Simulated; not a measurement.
# Fe3Si (Fm-3m): seeking the equilibrium cell, part 2 of 2

Aim: the volume at which the pressure of Fe3Si (Fm-3m) vanishes.

DFT PBE, scalar-relativistic, plane waves, PAW. Earlier steps stand in the parts before.

## 4. A new volume, run 3

The input, input.yaml:

```yaml
crystal:
  lattice:
    - [0.0, 2.8009630989, 2.8009630989]
    - [2.8009630989, 0.0, 2.8009630989]
    - [2.8009630989, 2.8009630989, 0.0]
  atoms:
    - { symbol: Fe, position: [0.5, 0.5, 0.5], spin: 2.76 }
    - { symbol: Fe, position: [0.25, 0.25, 0.25], spin: 1.43 }
    - { symbol: Fe, position: [0.75, 0.75, 0.75], spin: 1.43 }
    - { symbol: Si, position: [0.0, 0.0, 0.0] }
basis:
  ecutwfc: 420
  ecutrho_ratio: 4
kpoints:
  mp_grid: { grid: [12, 12, 12] }
hamiltonian:
  xc: pbe
scf:
  occupations: { method: gaussian, width: 0.05 }
output:
  forces: true
  stress: true
  eigenvalues: true
  populations: true
magnetization:
  spin_polarized: true
```

The run is started by

```
$ dft run input.yaml --threads 2 --pin off --max-ram 5120MiB --backend cpu --events-out ev --progress --plain --runs-dir out
```

Output:

```text
Warning: RAYON_NUM_THREADS=2 ignored (pool sized by the plan → 2); use --threads N
Engine: dft, aarch64-unknown-linux-gnu
Pseudopotentials: kind: paw
Pseudopotential: Fe, paw, valence charge 16, recommended cutoff 420 eV (normal), Fe.paw
Pseudopotential: Si, paw, valence charge 4, recommended cutoff 420 eV (normal), Si.paw
Functional definition: PBE
  parameter kappa = 0.804
  parameter beta = 0.06672455060314922
  exchange = pbe_x(kappa = kappa, mu = beta*pi^2/3)
  correlation = pbe_c(beta = beta)
Crystal: 4 atoms, lattice volume = 43.949 Å³
Basis set: ecut = 420 eV, 869 PW (Γ), exchange–correlation on 54×54×54 points (8 copies of the dense FFT grid, shifted against one another)
Bands: 35, of which v1, the nominal top of the filled ones, is band 26 counted from 1 (25 counted from 0)
Symmetry: 48 space group operations
Space group: Fm-3m (ITA 225), of the structure as read, at distance tolerance 3.5e-5 Å
Magnetic group: BNS 225.116 (UNI 1618), of the structure as read, at distance tolerance 3.5e-5 Å
k-points: 72 of 1728
Non-local potential: Fe, projectors of the file, l = 0: 3, l = 1: 2, l = 2: 3, l = 3: 1
Non-local potential: Si, projectors of the file, l = 0: 2, l = 1: 2, l = 2: 2
PAW form: soft (Blöchl's): semilocal exchange-correlation on the pseudo side does not see the compensation charge
PAW one-centre angular grid: Fe, 590 points (default); XC on 64 Gauss nodes
PAW one-centre angular grid: Si, 110 points (default); XC on 64 Gauss nodes
Initial density: superposition of atomic densities (chi_scale 0.1, normalization cell)
Starting moments: Σ|m| = 5.62 μB on 3 of 4 sites
Initial wavefunctions: pseudopotential atomic-orbital guess
Functional: x = pbe(κ = 0.804, μ = 0.2195149727645171), c = pbe(β = 0.06672455060314922)
SCF iter   1: F=—  HF=-14076.992251 eV  |F-HF|=—  |Δ(HF+E_count)|=         —  Δρ=7.85e-2 (↑7.85e-2 ↓5.42e-2)  dr2=3.69e0  dr2_m=4.91e-1  M=4.346 μB ∫|m|=4.502 μB  β_m=0.30  ethr=3.10e-3  ⟨swp⟩=5.5  Hψ=17770  notcnv=0
Mixer restart at iter 1: flushing history
preconditioner: auto → Kerker (q_TF=auto, 2.806 Å⁻¹)  [metal: Δε(μ)=0.002 eV  Ē_g=6.896 eV  σ=0.050 eV  W_gap=0.03  n_scr=14 (ndim 8)  ℏωp=29.6 eV  f_vac=0.000  D(μ)=5.75/eV (n_scr^D=64)]
spin=Collinear: Kerker preconditioning applied to the charge; magnetization (m = ρ↑ − ρ↓) channel mixes plain (no charge-response kernel on spin).
SCF iter   2: F=—  HF=-14075.856838 eV  |F-HF|=—  |Δ(HF+E_count)|=    1.14e0  Δρ=3.52e-2 (↑1.26e-2 ↓3.52e-2)  dr2=3.66e-1  dr2_m=1.58e-1  M=5.016 μB ∫|m|=5.252 μB  β_m=0.33  ethr=3.10e-3  ⟨swp⟩=2.3  Hψ=8688  notcnv=0  defer=347
SCF iter   3: F=—  HF=-14076.882550 eV  |F-HF|=—  |Δ(HF+E_count)|=    1.03e0  Δρ=2.14e-2 (↑1.92e-2 ↓2.14e-2)  dr2=1.99e-1  dr2_m=1.20e-1  M=5.090 μB ∫|m|=5.381 μB  β_m=0.67  ethr=7.03e-4  ⟨swp⟩=2.0  Hψ=5985  notcnv=0  defer=347
SCF iter   4: F=—  HF=-14078.466502 eV  |F-HF|=—  |Δ(HF+E_count)|=    1.58e0  Δρ=1.46e-2 (↑1.46e-2 ↓5.55e-3)  dr2=1.88e-1  dr2_m=1.79e-2  M=5.029 μB ∫|m|=5.426 μB  β_m=0.83  ethr=3.82e-4  ⟨swp⟩=3.0  Hψ=9443  notcnv=0  defer=345
SCF iter   5: F=—  HF=-14078.545590 eV  |F-HF|=—  |Δ(HF+E_count)|=         —  Δρ=1.03e-2 (↑1.03e-2 ↓7.13e-3)  dr2=7.82e-2  dr2_m=8.66e-3  M=5.023 μB ∫|m|=5.447 μB  β_m=0.83  ethr=3.61e-4  ⟨swp⟩=3.3  Hψ=9522  notcnv=0  defer=347
Mixer restart at iter 5: flushing history
SCF iter   6: F=—  HF=-14078.551378 eV  |F-HF|=—  |Δ(HF+E_count)|=   5.79e-3  Δρ=1.21e-2 (↑1.21e-2 ↓7.13e-3)  dr2=1.03e-1  dr2_m=3.33e-3  M=4.960 μB ∫|m|=5.389 μB  β_m=0.56  ethr=1.50e-4  ⟨swp⟩=3.0  Hψ=10464  notcnv=0  defer=349
SCF iter   7: F=—  HF=-14078.530578 eV  |F-HF|=—  |Δ(HF+E_count)|=   2.08e-2  Δρ=1.80e-3 (↑1.02e-3 ↓1.80e-3)  dr2=1.71e-3  dr2_m=2.35e-4  M=4.998 μB ∫|m|=5.426 μB  β_m=0.81  ethr=1.50e-4  ⟨swp⟩=2.6  Hψ=10231  notcnv=0  defer=350
SCF iter   8: F=—  HF=-14078.531471 eV  |F-HF|=—  |Δ(HF+E_count)|=   8.94e-4  Δρ=1.27e-3 (↑1.27e-3 ↓4.99e-4)  dr2=7.56e-4  dr2_m=6.86e-5  M=5.006 μB ∫|m|=5.440 μB  β_m=0.66  ethr=3.29e-6  ⟨swp⟩=2.0  Hψ=9665  notcnv=0  defer=350
SCF iter   9: F=—  HF=-14078.531049 eV  |F-HF|=—  |Δ(HF+E_count)|=   4.22e-4  Δρ=3.32e-4 (↑3.32e-4 ↓2.86e-4)  dr2=1.62e-4  dr2_m=3.39e-7  M=5.005 μB ∫|m|=5.437 μB  β_m=0.73  ethr=1.45e-6  ⟨swp⟩=2.0  Hψ=8951  notcnv=0  defer=350
SCF iter  10: F=—  HF=-14078.531063 eV  |F-HF|=—  |Δ(HF+E_count)|=   1.41e-5  Δρ=1.08e-4 (↑7.82e-5 ↓1.08e-4)  dr2=1.23e-5  dr2_m=4.44e-7  M=5.005 μB ∫|m|=5.438 μB  β_m=0.82  ethr=3.12e-7  ⟨swp⟩=2.0  Hψ=6661  notcnv=0  defer=350
SCF iter  11: F=—  HF=-14078.531057 eV  |F-HF|=—  |Δ(HF+E_count)|=   6.11e-6  Δρ=4.99e-5 (↑4.99e-5 ↓2.64e-5)  dr2=1.58e-6  dr2_m=1.08e-7  M=5.005 μB ∫|m|=5.438 μB  β_m=0.91  ethr=2.36e-8  ⟨swp⟩=2.0  Hψ=6370  notcnv=0  defer=350
SCF iter  12: F=—  HF=-14078.531057 eV  |F-HF|=—  |Δ(HF+E_count)|=   3.92e-7  Δρ=2.63e-5 (↑1.18e-5 ↓2.63e-5)  dr2=4.31e-7  dr2_m=3.94e-8  M=5.005 μB ∫|m|=5.438 μB  β_m=0.96  ethr=3.04e-9  ⟨swp⟩=2.1  Hψ=6883  notcnv=0  defer=350
SCF iter  13: F=—  HF=-14078.531057 eV  |F-HF|=—  |Δ(HF+E_count)|=   6.00e-8  Δρ=1.47e-5 (↑7.76e-6 ↓1.47e-5)  dr2=1.40e-7  dr2_m=1.42e-8  M=5.005 μB ∫|m|=5.438 μB  β_m=0.98  ethr=8.29e-10  ⟨swp⟩=1.8  Hψ=5728  notcnv=0  defer=350
SCF iter  14: F=—  HF=-14078.531057 eV  |F-HF|=—  |Δ(HF+E_count)|=   1.08e-8  Δρ=3.72e-6 (↑3.72e-6 ↓3.38e-6)  dr2=1.89e-8  dr2_m=6.89e-11  M=5.005 μB ∫|m|=5.438 μB  β_m=0.98  ethr=2.69e-10  ⟨swp⟩=2.3  Hψ=8143  notcnv=0  defer=350
SCF iter  15: F=-14078.531057 eV  HF=-14078.531057 eV  |F-HF|=1.09e-11  |Δ(HF+E_count)|=   2.20e-9  Δρ=2.32e-7 (↑1.45e-7 ↓2.32e-7)  dr2=2.40e-11  dr2_m=8.46e-12  M=5.005 μB ∫|m|=5.438 μB  ethr=3.64e-11  ⟨swp⟩=6.9  Hψ=17099  notcnv=0
SCF 1 converged in 15 iterations: F = -14078.531057 eV  dr2 = 2.40e-11
SCF converged after 15 iterations
Magnetization: 5.0052 μB (28.5026 up, 23.4974 down)
Absolute magnetization: 5.4388 μB (∫|ρ↑−ρ↓|, with the PAW one-centre terms)
Spin contamination: 0.0838 ħ² per cell (⟨S²⟩ above its minimum at these occupations)
Per-site moments (μB) at R_I (Å): [(2.527289482875736, 1.0006033944679513), (1.3190921407951122, 1.0006033944679513), (1.3190921407951117, 1.0006033944679513), (-0.060747051457197845, 1.0006033944679513)]
Free energy (F): -14078.531057 eV
Harris-Foulkes:  -14078.531057 eV  (|F-HF|=1.09e-11)
Internal energy: -14078.528177 eV  (E = F + TS)
E sigma→0 (E₀):  -14078.529617 eV
Entropy (-TS):   -0.002879 eV (-0.720 meV/atom)
Fermi energy:    18.204411 eV
--- Per-component energies (eV) ---
  E_band       = -610.582604
  E_kinetic    = 1105.557547
  E_local      = -7015.579238  (includes V_loc(G=0)·N_el)
  E_nonlocal   = 676.630122
  E_hartree    = 3014.462229
  E_xc         = -413.217962
  E_vxc        = -508.162199  (∫ρ·V_xc dr)
  E_paw        = -4610.910068  (= ΣΔE_a)
  E_vpaw       = -897.956284  (= ΣTr[D̂ρ^β])
  E_aug_tail   = 0.002630  (compensation charges beyond the density's cutoff)
  E_ewald      = -6835.473437
  E_smearing   = -0.002879  (= −TS)
  E_closure    = 0.000000  (closes the sum)
  Σ components = -14078.531057   (vs F -14078.531057, Δ=0.00e0)
--- Forces (eV/Å), atoms counted from 1 ---
  atom   1  Fe     0.00000000     0.00000000     0.00000000
  atom   2  Fe     0.00000000     0.00000000     0.00000000
  atom   3  Fe     0.00000000     0.00000000     0.00000000
  atom   4  Si    -0.00000000     0.00000000    -0.00000000
  max |Σ_I F_I| component: 9.25e-18 eV/Å
--- Stress (GPa, compression-positive) ---
       -0.010512       0.000000       0.000000
        0.000000      -0.010512       0.000000
        0.000000      -0.000000      -0.010512
  P = ⅓ Tr σ = -0.0105 GPa (-0.105 kbar)
--- Band table (eV; the first three rows and the last of 144) ---
  k-point 0 ↑: bands = ["-70.4182", "-69.1867", "-69.1697", "-36.4800", "-36.4800", "-36.4800", "-35.2942", "-35.2942", "-35.2942", "-35.2192", "-35.2192", "-35.2192", "6.6046", "13.5951", "13.5951", "13.8650", "13.8650", "13.8650", "14.9609", "14.9609", "14.9609", "16.9814", "16.9814", "17.5572", "17.5572", "17.5572", "17.9600", "17.9600", "21.9443", "22.4651", "22.4651", "22.4651", "23.6828", "23.6828", "23.6828"]
  k-point 1 ↑: bands = ["-70.4181", "-69.1865", "-69.1700", "-36.4804", "-36.4804", "-36.4801", "-35.2928", "-35.2928", "-35.2919", "-35.2219", "-35.2203", "-35.2203", "6.7023", "13.4919", "13.4919", "13.7622", "14.0403", "14.0403", "14.9380", "14.9543", "14.9543", "16.9698", "16.9698", "17.4417", "17.4806", "17.4806", "17.9642", "17.9642", "21.5574", "22.3648", "22.3648", "22.5368", "23.7174", "23.7808", "23.7808"]
  k-point 2 ↑: bands = ["-70.4177", "-69.1859", "-69.1710", "-36.4814", "-36.4814", "-36.4801", "-35.2888", "-35.2888", "-35.2855", "-35.2291", "-35.2234", "-35.2234", "6.9898", "13.3807", "13.3807", "13.4646", "14.3507", "14.3507", "14.8424", "14.9457", "14.9457", "16.9314", "16.9314", "17.1964", "17.3028", "17.3028", "17.9412", "17.9412", "20.7376", "22.1779", "22.1779", "22.3179", "23.8444", "23.8444", "24.3297"]
  k-point 71 ↓: bands = ["-67.6207", "-67.6207", "-67.4278", "-33.8909", "-33.8103", "-33.8103", "-33.7913", "-33.6990", "-33.6989", "-33.4892", "-33.4892", "-33.4544", "9.6054", "12.7657", "12.7657", "13.8155", "15.3976", "16.3564", "16.3564", "16.5870", "17.1914", "17.1914", "17.4931", "18.0739", "19.0583", "19.0583", "19.1952", "19.2500", "19.8955", "19.9180", "19.9180", "24.9913", "25.8680", "26.3515", "26.3515"]
--- Löwdin populations: 4 sites ---
  site symbol       q [e]    m [muB]
     0     Fe     15.5143     2.5828
     1     Fe     15.7399     1.3496
     2     Fe     15.7399     1.3496
     3     Si      4.3899    -0.1607
  spilling = 0.011847 (of n_electrons = 52.000000)
```

Run time: 14 s. Hardware: 2 threads of Arm Neoverse V2, shared host; peak memory 0.51 GiB.

In short: volume 10.987 Å³/atom, pressure -0.01 GPa, no gap, moments in the atoms' spheres Fe 2.53, 1.32; Si -0.06 μB.

## 5. The runs together

| run | functional | volume (Å³/atom) | pressure (GPa) | energy from the first of its functional (meV/atom) | k mesh |
| --- | --- | --- | --- | --- | --- |
| 1 | PBE | 11.303 | -5.87 | 0.0 | 12×12×12 |
| 2 | PBE | 10.861 | 2.63 | -5.0 | 12×12×12 |
| 3 | PBE | 10.987 | -0.01 | -6.1 | 12×12×12 |

## 6. What came out

The summary covers parts 1 to 2. Changes of volume or cell count from the first structure of part 1.

| quantity | value |
| --- | --- |
| volume | 10.987 Å³/atom |
| pressure | -0.01 GPa |
| conventional cell | a = 5.602 Å, b = 5.602 Å, c = 5.602 Å, α = 90.00°, β = 90.00°, γ = 90.00° |
| gap on the mesh | none (metal) |
| moments in the spheres | Fe 2.53, 1.32; Si -0.06 μB |

In words: The volume went from 11.30 to 10.99 Å³/atom (-2.8 %), where 0.01 GPa is left. Only the order of the starting moments is followed; others weren't tried in this session.
